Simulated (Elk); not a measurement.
**IrRu: equation of state with PBE**

IrRu:

```xyz
2
Lattice="2.7249 0.0000 0.0000 -1.3625 2.3598 0.0000 0.0000 0.0000 4.3307" Properties=species:S:1:pos:R:3 pbc="T T T"
Ir    0.0000    0.0000    2.1653
Ru    1.3625    0.7866    0.0000
```

The cell comes from a database or a generator and needn't be the stable form of this composition.

* Program: Elk 11.2.3 (patched build)
* Task: equation of state
* Functional: PBE
* Potentials or basis: APW+lo converged
* rgkmax: 10
* k mesh: 11 × 11 × 6
* Occupations: fermi-dirac, width 0.05 eV
* Spin: no spin polarisation

The equilibrium volume is 14.13 Å³/atom, the bulk modulus at fixed shape and positions is 331 GPa and the pressure derivative of the bulk modulus is 5.0.

Energy against volume, from the lowest point:
| volume (Å³/atom) | energy (meV/atom) |
| --- | --- |
| 13.089 | 92.47 |
| 13.367 | 47.48 |
| 13.645 | 18.22 |
| 13.924 | 2.90 |
| 14.202 | 0.00 |
| 14.481 | 8.12 |
| 14.759 | 26.04 |

All runs of the series together: 25 min on 4 threads of Arm Neoverse N1 (shared host).

Caveat: the cell was scaled at fixed shape and fractional positions, which overstates the stiffness of a crystal with free parameters, most of all of layers and chains. The run has no spin-orbit coupling, so splittings on Ir are missing.
